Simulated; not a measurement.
# LaTl: response to a displaced atom

LaTl is deformed so: atom 1 (La) moved by (0.021, 0.021, 0.000) Å. What stress and forces result, by LAPW, PAW and all-electron datasets made for the crystal?

Program: an electronic-structure code. Level of theory: DFT PBE, scalar-relativistic. These are calculated values, not measurements.

## Step 1: The starting structure

It takes space group Pm-3m (No. 221, cubic). The conventional cell has a = 3.936 Å, b = 3.936 Å, c = 3.936 Å, α = 90.00°, β = 90.00°, γ = 90.00°. La (site symmetry m-3m) has 8 Tl at 3.41 Å as nearest neighbours. Tl (site symmetry m-3m) has 8 La at 3.41 Å as nearest neighbours.

Coordinates:

```cif
data_structure
_symmetry_space_group_name_H-M 'P 1'
_symmetry_Int_Tables_number 1
_cell_length_a 3.9360
_cell_length_b 3.9360
_cell_length_c 3.9360
_cell_angle_alpha 90.000
_cell_angle_beta 90.000
_cell_angle_gamma 90.000
_cell_volume 60.98
loop_
_atom_site_label
_atom_site_type_symbol
_atom_site_fract_x
_atom_site_fract_y
_atom_site_fract_z
_atom_site_occupancy
La1 La 0.00000 0.00000 0.00000 1
Tl1 Tl 0.50000 0.50000 0.50000 1
```

Atoms are numbered in the order of the input: La1, Tl2.

## Step 2: The deformed structure

Space group Pm-3m before, Amm2 after.

## Step 3: All-electron LAPW

File input.yaml:

```yaml
crystal:
  lattice:
    - [3.936, 0.0, 0.0]
    - [0.0, 3.936, 0.0]
    - [0.0, 0.0, 3.936]
  atoms:
    - { symbol: La, position: [0.0053894817, 0.0053894817, 0.0] }
    - { symbol: Tl, position: [0.5, 0.5, 0.5] }
kpoints:
  mp_grid: { grid: [8, 8, 8] }
scf:
  occupations: { method: fermi_dirac, width: 0.05 }
hamiltonian:
  xc: pbe
  pseudopotentials: { kind: all_electron, lapw: { basis_error: 0.001 } }
output:
  forces: true
  stress: true
  eigenvalues: true
```

What it wrote, cut to the lines that bear on the results:

```text
LAPW: plane waves up to 6.399 Å⁻¹, error target 1.0e-3 eV per atom; small_component_spin mean_spin; La in spheres of 1.633 Å, 29 of its electrons in bands, Dirac shells []; Tl in spheres of 1.752 Å, 35 of its electrons in bands, Dirac shells []
[...]
Pseudopotentials: kind: all_electron
Pseudopotential: La, LAPW, valence charge 29, Koelling and Harmon's equation, gaussian nucleus
Pseudopotential: Tl, LAPW, valence charge 35, Koelling and Harmon's equation, gaussian nucleus
Functional definition: PBE
[...]
Crystal: 2 atoms, lattice volume = 60.977 Å³
Basis set: ecut = 156.0013546584841 eV, 257 PW (Γ), exchange–correlation at level 2
Bands: 39, of which v1, the nominal top of the filled ones, is band 32 counted from 1 (31 counted from 0)
Symmetry: 4 space group operations
Space group: Amm2 (ITA 38), of the structure as read, at distance tolerance 3.9e-5 Å
k-points: 105 of 512 (time reversal used)
[...]
SCF iter   1: F=—  HF=-781885.418414 eV  |F-HF|=—  |Δ(HF+E_count)|=         —  Δρ=5.97e-3  dr2=2.94e-2  ethr=4.59e-5  ⟨swp⟩=3.0  Hψ=26682  notcnv=0
[...]
SCF iter  10: F=-781885.259027 eV  HF=-781885.259027 eV  |F-HF|=8.15e-10  |Δ(HF+E_count)|=   3.53e-8  Δρ=4.20e-6  dr2=1.35e-8  ethr=4.38e-10  ⟨swp⟩=3.0  Hψ=12909  notcnv=0
[...]
SCF converged after 10 iterations
Free energy (F): -781885.259027 eV
[...]
E sigma→0 (E₀):  -781885.252340 eV
Entropy (-TS):   -0.013373 eV (-6.686 meV/atom)
Fermi energy:    16.103006 eV
[...]
--- Forces (eV/Å), atoms counted from 1 ---
  atom   1  La    -0.03877500    -0.03877500     0.00000000
  atom   2  Tl     0.03878326     0.03878326     0.00000000
[...]
--- Stress (GPa, compression-positive) ---
        2.227461       0.008844       0.000000
        0.008844       2.227461       0.000000
        0.000000       0.000000       2.228860
  P = ⅓ Tr σ = 2.2279 GPa (22.279 kbar)
--- Band table (eV; the first three rows and the last of 105) ---
[...]
```

It took 19 s on 1 thread, shared host.

This run gives: pressure 2.23 GPa; no gap; largest force 0.055 eV/Å.

## Step 4: Frozen-core PAW

input.yaml: that of step 3 with these lines changed.

```diff
@@ -14,3 +14,3 @@
   xc: pbe
-  pseudopotentials: { kind: all_electron, lapw: { basis_error: 0.001 } }
+  pseudopotentials: { kind: paw }
 output:
@@ -19 +19,2 @@
   eigenvalues: true
+  efg: { contact_densities: true }
```

What it wrote, cut to the lines that bear on the results:

```text
La, Tl: output.efg is read without spin–orbit coupling, which moves field gradients at and beside such atoms by some per cent and up to a factor of two; PAW files take it under magnetization.noncollinear and magnetization.spin_orbit
[...]
Pseudopotentials: kind: paw
Pseudopotential: La, paw, valence charge 11, recommended cutoff 420 eV (normal)
Pseudopotential: Tl, paw, valence charge 13, recommended cutoff 420 eV (normal)
Functional definition: PBE
[...]
Crystal: 2 atoms, lattice volume = 60.977 Å³
Basis set: ecut = 420 eV, 1213 PW (Γ), exchange–correlation on 54×54×54 points (8 copies of the dense FFT grid, shifted against one another)
Bands: 16, of which v1, the nominal top of the filled ones, is band 12 counted from 1 (11 counted from 0)
Symmetry: 4 space group operations
Space group: Amm2 (ITA 38), of the structure as read, at distance tolerance 3.9e-5 Å
[...]
--- Forces (eV/Å), atoms counted from 1 ---
  atom   1  La    -0.03872382    -0.03872382     0.00000000
  atom   2  Tl     0.03872619     0.03872619     0.00000000
[...]
--- Stress (GPa, compression-positive) ---
        2.205386       0.008895       0.000000
        0.008895       2.205386       0.000000
        0.000000       0.000000       2.206777
  P = ⅓ Tr σ = 2.2058 GPa (22.058 kbar)
--- PAW observables at the nuclei: V_zz in 10²¹ V/m², potentials from the cell's mean, atoms counted from 1 ---
  atom   1  La V_zz =    +0.013567   η = 0.1052   by run symmetry: allowed
            electrostatic potential = -9877.917696 V   contact ρ = 2247080.610111 e/Å³
  atom   2  Tl V_zz =    -0.069191   η = 0.6619   by run symmetry: allowed
            electrostatic potential = -17136.319092 V   contact ρ = 15283506.548917 e/Å³
--- Band table (eV; the first three rows and the last of 105) ---
  k-point 0: bands = ["-21.1563", "-4.6488", "-4.6486", "-4.6484", "0.3599", "0.3600", "0.5055", "0.5060", "0.5060", "3.8187", "11.5278", "11.5291", "13.1888", "13.1891", "13.1898", "13.4463"]
[...]
```

It took 4.1 s on 1 thread, shared host.

This run gives: pressure 2.21 GPa; no gap; largest force 0.055 eV/Å; Vzz La1 0.01 (η = 0.11), Tl2 -0.07 (η = 0.66) (10²¹ V/m²).

## Step 5: All-electron PAW on datasets made for the crystal

input.yaml: that of step 4 with these lines changed.

```diff
@@ -14,3 +14,3 @@
   xc: pbe
-  pseudopotentials: { kind: paw }
+  pseudopotentials: { kind: all_electron, datasets: crystal }
 output:
```

What it wrote, cut to the lines that bear on the results:

```text
[...]
La, Tl: output.efg is read without spin–orbit coupling, which moves field gradients at and beside such atoms by some per cent and up to a factor of two; PAW files take it under magnetization.noncollinear and magnetization.spin_orbit
[...]
Pseudopotentials: kind: all_electron
Pseudopotential: La, paw, valence charge 11, recommended cutoff 260 eV (normal), Koelling and Harmon's equation, gaussian nucleus
Pseudopotential: Tl, paw, valence charge 13, recommended cutoff 260 eV (normal), Koelling and Harmon's equation, gaussian nucleus
Functional definition: PBE
[...]
Crystal: 2 atoms, lattice volume = 60.977 Å³
Basis set: ecut = 260 eV, 587 PW (Γ), exchange–correlation on 48×48×48 points (8 copies of the dense FFT grid, shifted against one another)
Bands: 16, of which v1, the nominal top of the filled ones, is band 12 counted from 1 (11 counted from 0)
[...]
--- Forces (eV/Å), atoms counted from 1 ---
  atom   1  La    -0.03871269    -0.03871269     0.00000000
  atom   2  Tl     0.03875228     0.03875228     0.00000000
[...]
--- Stress (GPa, compression-positive) ---
        2.227435       0.008853       0.000000
        0.008853       2.227435       0.000000
        0.000000       0.000000       2.228824
  P = ⅓ Tr σ = 2.2279 GPa (22.279 kbar)
--- PAW observables at the nuclei: V_zz in 10²¹ V/m², potentials from the cell's mean, atoms counted from 1 ---
  atom   1  La V_zz =    +0.013597   η = 0.1130   by run symmetry: allowed
            electrostatic potential = -9878.081177 V   contact ρ = 2246653.139710 e/Å³
  atom   2  Tl V_zz =    -0.070569   η = 0.6607   by run symmetry: allowed
            electrostatic potential = -17136.378422 V   contact ρ = 15273570.226837 e/Å³
--- Band table (eV; the first three rows and the last of 105) ---
  k-point 0: bands = ["-16.8660", "-0.3604", "-0.3601", "-0.3599", "4.6540", "4.6541", "4.8004", "4.8008", "4.8008", "8.1062", "15.8151", "15.8165", "17.4922", "17.4925"]
[...]
```

It took 9.6 s on 1 thread, shared host.

This run gives: pressure 2.23 GPa; no gap; largest force 0.055 eV/Å; Vzz La1 0.01 (η = 0.11), Tl2 -0.07 (η = 0.66) (10²¹ V/m²).

## Step 6: Side by side

Stress (GPa, compression positive):

```tsv
method	xx	yy	zz	yz	xz	xy
LAPW	2.23	2.23	2.23	0.00	0.00	0.01
PAW	2.21	2.21	2.21	0.00	0.00	0.01
crystal datasets	2.23	2.23	2.23	0.00	0.00	0.01
```

Forces (eV/Å):

```tsv
atom	LAPW x	LAPW y	LAPW z	PAW x	PAW y	PAW z	crystal datasets x	crystal datasets y	crystal datasets z
La1	-0.039	-0.039	0.000	-0.039	-0.039	0.000	-0.039	-0.039	0.000
Tl2	0.039	0.039	0.000	0.039	0.039	0.000	0.039	0.039	0.000
```

| method | pressure (GPa) | largest force (eV/Å) | Vzz La1 (10²¹ V/m²) | Vzz Tl2 (10²¹ V/m²) | SCF cycles, all passes | time |
| --- | --- | --- | --- | --- | --- | --- |
| LAPW | 2.23 | 0.055 | – | – | 10 | 19 s |
| PAW | 2.21 | 0.055 | 0.01 | -0.07 | 6 | 4.1 s |
| crystal datasets | 2.23 | 0.055 | 0.01 | -0.07 | 9 | 9.6 s |

## Step 7: Summary of results

```
                                 quantity                                           value
                                 pressure  LAPW 2.23, PAW 2.21, crystal datasets 2.23 GPa
largest shear or deviatoric stress (LAPW)                                        0.01 GPa
              force on La1 along the move                                     -0.055 eV/Å
```

In words: The force on La1 points against the move, a stiffness of 1.83 eV/Å² with all periodic images moving together. No run of the undeformed cell stands beside it, so the pressure holds what the given cell had before the change. PAW: stress within 0.02 GPa of LAPW, forces within 1 meV/Å. Crystal datasets: stress within 0.01 GPa of LAPW, forces within 1 meV/Å. Spin-orbit coupling is left out, though the cell holds Tl; in elements this heavy it can shift bands and gaps by tenths of an eV.
